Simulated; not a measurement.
**MoH₄ (septet): PBE, r2SCAN, B97M-V, PBE0, B3LYP over vertical spin and charge gaps and displaced geometries, def2-SVP**

How well do these functionals follow the top wave-function level for MoH₄ (septet) over vertical spin and charge gaps and displaced geometries?

Computed with an electronic-structure code, Gaussian basis. Level: def2-SVP, all electrons in the functionals.

The runs, in order: PBE, r2SCAN, B97M-V, PBE0, B3LYP, at charge 0, septet; charge 0, quintet; charge 0, nonet; charge 1, sextet; charge 1, octet; displaced geometry v1; displaced geometry v2 (not every functional at every point).

24 further runs of the same task are left out: 5 for a known fault of the program, 10 that didn't finish, 9 set aside as unsound or not needed.

### 1 What is computed

The geometry is a PBE0/def2-TZVP stationary point (not a proven minimum). No spin-orbit coupling is included. Elements past krypton take def2 core potentials.

5 atoms, charge 0, spin multiplicity 7.

Atoms are counted from 1 here; the program's logs count them from 0.

Bond lengths: Mo1–H2 1.805 Å, Mo1–H3 1.805 Å, Mo1–H4 1.805 Å, Mo1–H5 1.805 Å. Angles: H2–Mo1–H3 90.0°, H2–Mo1–H4 90.0°, H2–Mo1–H5 180.0°, H3–Mo1–H4 180.0°, H3–Mo1–H5 90.0°, H4–Mo1–H5 90.0°.

Geometry (Å):

```
Mo    0.0000    0.0000    0.0000
H     0.0000    1.2810    1.2713
H     0.0007   -1.2713    1.2810
H    -0.0007    1.2713   -1.2810
H     0.0000   -1.2810   -1.2713
```

No dispersion term is added; B97M-V holds VV10 nonlocal correlation. B3LYP takes the VWN-RPA correlation.

The geometry shown and the zero of energy belong to the point charge 0, septet. The yardstick, UCCSD(T), and other wave-function levels (R restricted, U unrestricted, valence and pair active spaces) come from earlier runs.

### 2 PBE, charge 0, septet

Contents of in.yaml:

```yaml
crystal:
  periodic: [false, false, false]
  atoms:
    - {symbol: Mo, position_ang: [0.000000, 0.000000, 0.000000]}
    - {symbol: H, position_ang: [0.000000, 1.281000, 1.271300]}
    - {symbol: H, position_ang: [0.000700, -1.271300, 1.281000]}
    - {symbol: H, position_ang: [-0.000700, 1.271300, -1.281000]}
    - {symbol: H, position_ang: [0.000000, -1.281000, -1.271300]}
basis:
  gaussian: {orbitals: def2-SVP}
magnetization: {spin_polarized: true, initial_magnetization: 6}
hamiltonian: {xc: {name: PBE}}
output: {orbitals: {seedname: orbitals}}
```

Started as:

```sh
$ dft run in.yaml --threads 1 --pin off --events-out ev --progress --plain --max-ram 2393MiB
```

The log of the run (excerpt; [...] marks lines left out):

```text
Functional definition: PBE
  name "PBE"
  cite "Perdew, Burke & Ernzerhof, Phys. Rev. Lett. 77, 3865 (1996) doi:10.1103/PhysRevLett.77.3865"
  parent pbe
[...]
535 factors; their error is unknown
[...]
mean field -1913.72009318 eV, -70.3279162582 hartree, gradient 1.6e-5 eV, S^2 12.002372; 0 other end points of the search recorded, 0 dependent functions left out
reference -1913.72016086 eV, -70.3279187454 hartree; 12, 6 occupied and 39, 45 virtual orbitals, 535 factors
Total energy: -1913.72016086 eV, -70.3279187454 hartree
```

It took 1.4 s on 1 thread of Arm Neoverse V2, shared host.

From the report: ⟨S²⟩ of the determinant 12.002 (pure septet: 12.00).

### 3 PBE, charge 0, quintet

in.yaml, as its differences from that of step 2:

```diff
@@ -10,3 +10,3 @@
   gaussian: {orbitals: def2-SVP}
-magnetization: {spin_polarized: true, initial_magnetization: 6}
+magnetization: {spin_polarized: true, initial_magnetization: 4}
 hamiltonian: {xc: {name: PBE}}
```

Launched as before.

The log of the run (excerpt; [...] marks lines left out):

```text
Functional definition: PBE
  name "PBE"
  cite "Perdew, Burke & Ernzerhof, Phys. Rev. Lett. 77, 3865 (1996) doi:10.1103/PhysRevLett.77.3865"
  parent pbe
[...]
535 factors; their error is unknown
[...]
mean field -1913.91732584 eV, -70.3351644248 hartree, gradient 3.8e-6 eV, S^2 6.003284; 12 other end points of the search recorded, 0 dependent functions left out
reference -1913.91738652 eV, -70.3351666549 hartree; 11, 7 occupied and 40, 44 virtual orbitals, 535 factors
Total energy: -1913.91738652 eV, -70.3351666549 hartree
```

It took 39 s on 1 thread of Arm Neoverse V2, shared host.

From the report: ⟨S²⟩ of the determinant 6.003 (pure quintet: 6.00).

From charge 0, septet: -4.5 kcal/mol.

### 4 PBE, charge 0, nonet

in.yaml, as its differences from that of step 3:

```diff
@@ -10,3 +10,3 @@
   gaussian: {orbitals: def2-SVP}
-magnetization: {spin_polarized: true, initial_magnetization: 4}
+magnetization: {spin_polarized: true, initial_magnetization: 8}
 hamiltonian: {xc: {name: PBE}}
```

Launched as before.

The log of the run (excerpt; [...] marks lines left out):

```text
Functional definition: PBE
  name "PBE"
  cite "Perdew, Burke & Ernzerhof, Phys. Rev. Lett. 77, 3865 (1996) doi:10.1103/PhysRevLett.77.3865"
  parent pbe
[...]
535 factors; their error is unknown
[...]
mean field -1907.40351672 eV, -70.0957863549 hartree, gradient 8.3e-7 eV, S^2 20.003105; 10 other end points of the search recorded, 0 dependent functions left out
reference -1907.40357170 eV, -70.0957883754 hartree; 13, 5 occupied and 38, 46 virtual orbitals, 535 factors
Total energy: -1907.40357170 eV, -70.0957883754 hartree
```

Run time: 10 s. Hardware: 1 thread of Arm Neoverse V2, shared host.

From the report: ⟨S²⟩ of the determinant 20.003 (pure nonet: 20.00).

From charge 0, septet: +145.7 kcal/mol.

### 5 PBE, charge 1, sextet

in.yaml, as its differences from that of step 4:

```diff
@@ -10,3 +10,4 @@
   gaussian: {orbitals: def2-SVP}
-magnetization: {spin_polarized: true, initial_magnetization: 8}
+total_charge: 1
+magnetization: {spin_polarized: true, initial_magnetization: 5}
 hamiltonian: {xc: {name: PBE}}
```

Launched as before.

The log of the run (excerpt; [...] marks lines left out):

```text
Functional definition: PBE
  name "PBE"
  cite "Perdew, Burke & Ernzerhof, Phys. Rev. Lett. 77, 3865 (1996) doi:10.1103/PhysRevLett.77.3865"
  parent pbe
[...]
535 factors; their error is unknown
[...]
mean field -1905.14556968 eV, -70.0128083317 hartree, gradient 6.3e-6 eV, S^2 8.757460; 13 other end points of the search recorded, 0 dependent functions left out
reference -1905.14561943 eV, -70.0128101600 hartree; 11, 6 occupied and 40, 45 virtual orbitals, 535 factors
Total energy: -1905.14561943 eV, -70.0128101600 hartree
```

It took 8 s on 1 thread of Arm Neoverse V2, shared host.

From the report: ⟨S²⟩ of the determinant 8.757 (pure sextet: 8.75).

From charge 0, septet: +197.7 kcal/mol.

### 6 PBE, charge 1, octet

in.yaml, as its differences from that of step 5:

```diff
@@ -11,3 +11,3 @@
 total_charge: 1
-magnetization: {spin_polarized: true, initial_magnetization: 5}
+magnetization: {spin_polarized: true, initial_magnetization: 7}
 hamiltonian: {xc: {name: PBE}}
```

Same command.

The log of the run (excerpt; [...] marks lines left out):

```text
Functional definition: PBE
  name "PBE"
  cite "Perdew, Burke & Ernzerhof, Phys. Rev. Lett. 77, 3865 (1996) doi:10.1103/PhysRevLett.77.3865"
  parent pbe
[...]
535 factors; their error is unknown
[...]
mean field -1902.83292955 eV, -69.9278203743 hartree, gradient 1.4e-5 eV, S^2 15.753132; 5 other end points of the search recorded, 0 dependent functions left out
reference -1902.83297222 eV, -69.9278219426 hartree; 12, 5 occupied and 39, 46 virtual orbitals, 535 factors
Total energy: -1902.83297222 eV, -69.9278219426 hartree
```

It took 5.5 s on 1 thread of Arm Neoverse V2, shared host.

From the report: ⟨S²⟩ of the determinant 15.753 (pure octet: 15.75).

From charge 0, septet: +251.1 kcal/mol.

### 7 PBE, displaced geometry v1

Contents of in.yaml:

```yaml
crystal:
  periodic: [false, false, false]
  atoms:
    - {symbol: Mo, position_ang: [0.001083, -0.000039, 0.001657]}
    - {symbol: H, position_ang: [0.000249, 1.264818, 1.261804]}
    - {symbol: H, position_ang: [0.048913, -1.228172, 1.228891]}
    - {symbol: H, position_ang: [-0.055263, 1.251614, -1.303307]}
    - {symbol: H, position_ang: [-0.096948, -1.284507, -1.345096]}
basis:
  gaussian: {orbitals: def2-SVP}
magnetization: {spin_polarized: true, initial_magnetization: 6}
hamiltonian: {xc: {name: PBE}}
output: {orbitals: {seedname: orbitals}}
```

Launched as before.

The log of the run (excerpt; [...] marks lines left out):

```text
Functional definition: PBE
  name "PBE"
  cite "Perdew, Burke & Ernzerhof, Phys. Rev. Lett. 77, 3865 (1996) doi:10.1103/PhysRevLett.77.3865"
  parent pbe
[...]
535 factors; their error is unknown
[...]
mean field -1913.68176453 eV, -70.3265077063 hartree, gradient 4.1e-5 eV, S^2 12.002372; 0 other end points of the search recorded, 0 dependent functions left out
reference -1913.68183249 eV, -70.3265102038 hartree; 12, 6 occupied and 39, 45 virtual orbitals, 535 factors
Total energy: -1913.68183249 eV, -70.3265102038 hartree
```

Run time: 1.5 s. Hardware: 1 thread of Arm Neoverse V2, shared host.

From the report: ⟨S²⟩ of the determinant 12.002 (pure septet: 12.00).

From charge 0, septet: +0.9 kcal/mol.

### 8 PBE, displaced geometry v2

Contents of in.yaml:

```yaml
crystal:
  periodic: [false, false, false]
  atoms:
    - {symbol: Mo, position_ang: [0.003695, 0.001950, 0.000450]}
    - {symbol: H, position_ang: [-0.161179, 1.291324, 1.283344]}
    - {symbol: H, position_ang: [-0.083859, -1.293400, 1.284863]}
    - {symbol: H, position_ang: [-0.002150, 1.193931, -1.258923]}
    - {symbol: H, position_ang: [-0.104509, -1.377502, -1.352106]}
basis:
  gaussian: {orbitals: def2-SVP}
magnetization: {spin_polarized: true, initial_magnetization: 6}
hamiltonian: {xc: {name: PBE}}
output: {orbitals: {seedname: orbitals}}
```

Launched as before.

The log of the run (excerpt; [...] marks lines left out):

```text
Functional definition: PBE
  name "PBE"
  cite "Perdew, Burke & Ernzerhof, Phys. Rev. Lett. 77, 3865 (1996) doi:10.1103/PhysRevLett.77.3865"
  parent pbe
[...]
535 factors; their error is unknown
[...]
mean field -1913.62073501 eV, -70.3242649130 hartree, gradient 1.9e-5 eV, S^2 12.002461; 2 other end points of the search recorded, 0 dependent functions left out
reference -1913.62080232 eV, -70.3242673865 hartree; 12, 6 occupied and 39, 45 virtual orbitals, 535 factors
Total energy: -1913.62080232 eV, -70.3242673865 hartree
```

Wall time 1.8 s (1 thread of Arm Neoverse V2, shared host).

From the report: ⟨S²⟩ of the determinant 12.002 (pure septet: 12.00).

From charge 0, septet: +2.3 kcal/mol.

### 9 r2SCAN, charge 0, septet

Contents of in.yaml:

```yaml
crystal:
  periodic: [false, false, false]
  atoms:
    - {symbol: Mo, position_ang: [0.000000, 0.000000, 0.000000]}
    - {symbol: H, position_ang: [0.000000, 1.281000, 1.271300]}
    - {symbol: H, position_ang: [0.000700, -1.271300, 1.281000]}
    - {symbol: H, position_ang: [-0.000700, 1.271300, -1.281000]}
    - {symbol: H, position_ang: [0.000000, -1.281000, -1.271300]}
basis:
  gaussian: {orbitals: def2-SVP}
magnetization: {spin_polarized: true, initial_magnetization: 6}
hamiltonian: {xc: {name: r2SCAN}}
output: {forces: true}
```

Same command.

The log of the run:

```text
Functional definition: r2SCAN
  name "r2SCAN"
  cite "Furness, Kaplan, Ning, Perdew & Sun, J. Phys. Chem. Lett. 11, 8208 (2020) doi:10.1021/acs.jpclett.0c02405"
  cite "Furness, Kaplan, Ning, Perdew & Sun, J. Phys. Chem. Lett. 11, 9248 (2020) doi:10.1021/acs.jpclett.0c03077"
  parent r2scan
  parameter k0 = 0.174
  parameter k1 = 0.065
  parameter a1 = 4.9479
  exchange = r2scan_x(k0 = k0, k1 = k1, a1 = a1)
  correlation = r2scan_c
535 factors; their error is unknown
mean field evaluation 1: about -1912.3216 eV, gradient 1.8e1 eV
mean field evaluation 2: about -1908.2546 eV, gradient 3.2e1 eV
mean field evaluation 4: about -1914.4155 eV, gradient 7.0e-2 eV
mean field evaluation 8: about -1914.4059 eV, gradient 2.2e-3 eV
mean field -1914.40593379 eV, -70.3531204357 hartree, gradient 7.1e-5 eV, S^2 12.007283; 0 other end points of the search recorded, 0 dependent functions left out
the calculation of the forces begins
reference -1914.40595968 eV, -70.3531213873 hartree; 12, 6 occupied and 39, 45 virtual orbitals, 535 factors
Total energy: -1914.40595968 eV, -70.3531213873 hartree
Atom 0 at     0.000000     0.000000     0.000000 Å, force     0.000000     0.000000     0.000000 eV/Å
Atom 1 at     0.000000     1.281000     1.271300 Å, force    -0.000000     0.011103     0.011019 eV/Å
Atom 2 at     0.000700    -1.271300     1.281000 Å, force     0.000006    -0.011018     0.011102 eV/Å
Atom 3 at    -0.000700     1.271300    -1.281000 Å, force    -0.000006     0.011018    -0.011102 eV/Å
Atom 4 at     0.000000    -1.281000    -1.271300 Å, force    -0.000000    -0.011103    -0.011019 eV/Å
Dipole moment:    -0.000000    -0.000000    -0.000000 e Å
```

It took 3.2 s on 1 thread of Arm Neoverse V2, shared host.

From the report: ⟨S²⟩ of the determinant 12.007 (pure septet: 12.00).

### 10 r2SCAN, charge 0, quintet

in.yaml, as its differences from that of step 9:

```diff
@@ -10,3 +10,3 @@
   gaussian: {orbitals: def2-SVP}
-magnetization: {spin_polarized: true, initial_magnetization: 6}
+magnetization: {spin_polarized: true, initial_magnetization: 4}
 hamiltonian: {xc: {name: r2SCAN}}
```

Same command.

The log of the run:

```text
Functional definition: r2SCAN
  name "r2SCAN"
  cite "Furness, Kaplan, Ning, Perdew & Sun, J. Phys. Chem. Lett. 11, 8208 (2020) doi:10.1021/acs.jpclett.0c02405"
  cite "Furness, Kaplan, Ning, Perdew & Sun, J. Phys. Chem. Lett. 11, 9248 (2020) doi:10.1021/acs.jpclett.0c03077"
  parent r2scan
  parameter k0 = 0.174
  parameter k1 = 0.065
  parameter a1 = 4.9479
  exchange = r2scan_x(k0 = k0, k1 = k1, a1 = a1)
  correlation = r2scan_c
535 factors; their error is unknown
mean field evaluation 1: about -1913.5256 eV, gradient 1.1e1 eV
mean field evaluation 2: about -1908.3594 eV, gradient 1.7e1 eV
mean field evaluation 4: about -1914.1742 eV, gradient 5.4e0 eV
mean field evaluation 8: about -1913.7723 eV, gradient 7.8e0 eV
mean field evaluation 16: about -1914.5950 eV, gradient 1.6e-4 eV
mean field evaluation 32: about -1914.4347 eV, gradient 5.7e-1 eV
mean field evaluation 64: about -1910.9102 eV, gradient 7.4e-2 eV
mean field evaluation 96: about -1914.4889 eV, gradient 1.1e-2 eV
mean field evaluation 128: about -1914.3938 eV, gradient 1.2e0 eV
mean field -1914.59504041 eV, -70.3600699761 hartree, gradient 1.4e-6 eV, S^2 6.007231; 8 other end points of the search recorded, 0 dependent functions left out
the calculation of the forces begins
reference -1914.59506905 eV, -70.3600710284 hartree; 11, 7 occupied and 40, 44 virtual orbitals, 535 factors
WARN: the results are in doubt because the forces break the atoms' symmetry
Total energy: -1914.59506905 eV, -70.3600710284 hartree
Atom 0 at     0.000000     0.000000     0.000000 Å, force    -0.000000     0.000000     0.000000 eV/Å
Atom 1 at     0.000000     1.281000     1.271300 Å, force    -0.000207     0.363985    -0.390935 eV/Å
Atom 2 at     0.000700    -1.271300     1.281000 Å, force    -0.000007    -0.366945    -0.388158 eV/Å
Atom 3 at    -0.000700     1.271300    -1.281000 Å, force     0.000007     0.366945     0.388158 eV/Å
Atom 4 at     0.000000    -1.281000    -1.271300 Å, force     0.000207    -0.363985     0.390935 eV/Å
Dipole moment:     0.000000    -0.000000     0.000000 e Å
In doubt: the forces break the atoms' symmetry
```

Run time: 48 s. Hardware: 1 thread of Arm Neoverse V2, shared host.

From the report: ⟨S²⟩ of the determinant 6.007 (pure quintet: 6.00). The program marks this result as in doubt; its last lines say why.

From charge 0, septet: -4.4 kcal/mol.

### 11 r2SCAN, charge 0, nonet

in.yaml, as its differences from that of step 10:

```diff
@@ -10,3 +10,3 @@
   gaussian: {orbitals: def2-SVP}
-magnetization: {spin_polarized: true, initial_magnetization: 4}
+magnetization: {spin_polarized: true, initial_magnetization: 8}
 hamiltonian: {xc: {name: r2SCAN}}
```

Same command.

The log of the run:

```text
Functional definition: r2SCAN
  name "r2SCAN"
  cite "Furness, Kaplan, Ning, Perdew & Sun, J. Phys. Chem. Lett. 11, 8208 (2020) doi:10.1021/acs.jpclett.0c02405"
  cite "Furness, Kaplan, Ning, Perdew & Sun, J. Phys. Chem. Lett. 11, 9248 (2020) doi:10.1021/acs.jpclett.0c03077"
  parent r2scan
  parameter k0 = 0.174
  parameter k1 = 0.065
  parameter a1 = 4.9479
  exchange = r2scan_x(k0 = k0, k1 = k1, a1 = a1)
  correlation = r2scan_c
535 factors; their error is unknown
mean field evaluation 1: about -1903.9323 eV, gradient 2.1e1 eV
mean field evaluation 2: about -1895.4588 eV, gradient 4.6e1 eV
mean field evaluation 4: about -1908.3065 eV, gradient 2.0e0 eV
mean field evaluation 8: about -1908.3329 eV, gradient 2.1e-2 eV
mean field evaluation 16: about -1908.2954 eV, gradient 1.3e0 eV
mean field evaluation 32: about -1908.3242 eV, gradient 5.9e-5 eV
mean field evaluation 64: about -1907.6838 eV, gradient 8.4e-2 eV
mean field evaluation 96: about -1908.3242 eV, gradient 1.9e-6 eV
mean field evaluation 128: about -1906.8085 eV, gradient 8.6e0 eV
mean field -1908.32421064 eV, -70.1296212324 hartree, gradient 2.3e-7 eV, S^2 20.007069; 8 other end points of the search recorded, 0 dependent functions left out
the calculation of the forces begins
reference -1908.32423715 eV, -70.1296222065 hartree; 13, 5 occupied and 38, 46 virtual orbitals, 535 factors
Total energy: -1908.32423715 eV, -70.1296222065 hartree
Atom 0 at     0.000000     0.000000     0.000000 Å, force    -0.000000     0.000000     0.000000 eV/Å
Atom 1 at     0.000000     1.281000     1.271300 Å, force     0.000000     0.561144     0.556895 eV/Å
Atom 2 at     0.000700    -1.271300     1.281000 Å, force     0.000605    -1.098663     1.107046 eV/Å
Atom 3 at    -0.000700     1.271300    -1.281000 Å, force    -0.000605     1.098663    -1.107046 eV/Å
Atom 4 at     0.000000    -1.281000    -1.271300 Å, force     0.000000    -0.561144    -0.556895 eV/Å
Dipole moment:     0.000000    -0.000000    -0.000000 e Å
```

Wall time 26 s (1 thread of Arm Neoverse V2, shared host).

From the report: ⟨S²⟩ of the determinant 20.007 (pure nonet: 20.00).

From charge 0, septet: +140.2 kcal/mol.

### 12 r2SCAN, charge 1, sextet

in.yaml, as its differences from that of step 11:

```diff
@@ -10,4 +10,4 @@
   gaussian: {orbitals: def2-SVP}
-magnetization: {spin_polarized: true, initial_magnetization: 8}
+total_charge: 1
+magnetization: {spin_polarized: true, initial_magnetization: 5}
 hamiltonian: {xc: {name: r2SCAN}}
-output: {forces: true}
```

Same command.

The log of the run (excerpt; [...] marks lines left out):

```text
Functional definition: r2SCAN
  name "r2SCAN"
  cite "Furness, Kaplan, Ning, Perdew & Sun, J. Phys. Chem. Lett. 11, 8208 (2020) doi:10.1021/acs.jpclett.0c02405"
  cite "Furness, Kaplan, Ning, Perdew & Sun, J. Phys. Chem. Lett. 11, 9248 (2020) doi:10.1021/acs.jpclett.0c03077"
  parent r2scan
[...]
535 factors; their error is unknown
[...]
mean field -1905.87792822 eV, -70.0397220115 hartree, gradient 1.6e-6 eV, S^2 8.776422; 10 other end points of the search recorded, 0 dependent functions left out
reference -1905.87794021 eV, -70.0397224523 hartree; 11, 6 occupied and 40, 45 virtual orbitals, 535 factors
Total energy: -1905.87794021 eV, -70.0397224523 hartree
```

Run time: 14 s. Hardware: 1 thread of Arm Neoverse V2, shared host.

From the report: ⟨S²⟩ of the determinant 8.776 (pure sextet: 8.75).

From charge 0, septet: +196.7 kcal/mol.

### 13 r2SCAN, charge 1, octet

in.yaml, as its differences from that of step 12:

```diff
@@ -11,3 +11,4 @@
 total_charge: 1
-magnetization: {spin_polarized: true, initial_magnetization: 5}
+magnetization: {spin_polarized: true, initial_magnetization: 7}
 hamiltonian: {xc: {name: r2SCAN}}
+output: {forces: true}
```

The command is unchanged.

The log of the run:

```text
Functional definition: r2SCAN
  name "r2SCAN"
  cite "Furness, Kaplan, Ning, Perdew & Sun, J. Phys. Chem. Lett. 11, 8208 (2020) doi:10.1021/acs.jpclett.0c02405"
  cite "Furness, Kaplan, Ning, Perdew & Sun, J. Phys. Chem. Lett. 11, 9248 (2020) doi:10.1021/acs.jpclett.0c03077"
  parent r2scan
  parameter k0 = 0.174
  parameter k1 = 0.065
  parameter a1 = 4.9479
  exchange = r2scan_x(k0 = k0, k1 = k1, a1 = a1)
  correlation = r2scan_c
535 factors; their error is unknown
mean field evaluation 1: about -1897.7138 eV, gradient 2.9e1 eV
mean field evaluation 2: about -1890.2583 eV, gradient 4.7e1 eV
mean field evaluation 4: about -1903.7140 eV, gradient 7.4e-1 eV
mean field evaluation 8: about -1903.7180 eV, gradient 1.2e-2 eV
mean field evaluation 16: about -1903.6975 eV, gradient 1.3e0 eV
mean field evaluation 32: about -1903.2324 eV, gradient 6.4e0 eV
mean field evaluation 64: about -1903.7015 eV, gradient 7.1e-2 eV
mean field -1903.71411487 eV, -69.9602033376 hartree, gradient 3.0e-6 eV, S^2 15.755729; 3 other end points of the search recorded, 0 dependent functions left out
the calculation of the forces begins
reference -1903.71412820 eV, -69.9602038275 hartree; 12, 5 occupied and 39, 46 virtual orbitals, 535 factors
Total energy: -1903.71412820 eV, -69.9602038275 hartree
Atom 0 at     0.000000     0.000000     0.000000 Å, force    -0.000000     0.000000     0.000000 eV/Å
Atom 1 at     0.000000     1.281000     1.271300 Å, force     0.000000     0.446511     0.443130 eV/Å
Atom 2 at     0.000700    -1.271300     1.281000 Å, force     0.000769    -1.396959     1.407617 eV/Å
Atom 3 at    -0.000700     1.271300    -1.281000 Å, force    -0.000769     1.396959    -1.407617 eV/Å
Atom 4 at     0.000000    -1.281000    -1.271300 Å, force     0.000000    -0.446511    -0.443130 eV/Å
Dipole moment:    -0.000000    -0.000000    -0.000000 e Å
```

Run time: 12 s. Hardware: 1 thread of Arm Neoverse V2, shared host.

From the report: ⟨S²⟩ of the determinant 15.756 (pure octet: 15.75).

From charge 0, septet: +246.6 kcal/mol.

(Continued in part 2 of 3.)
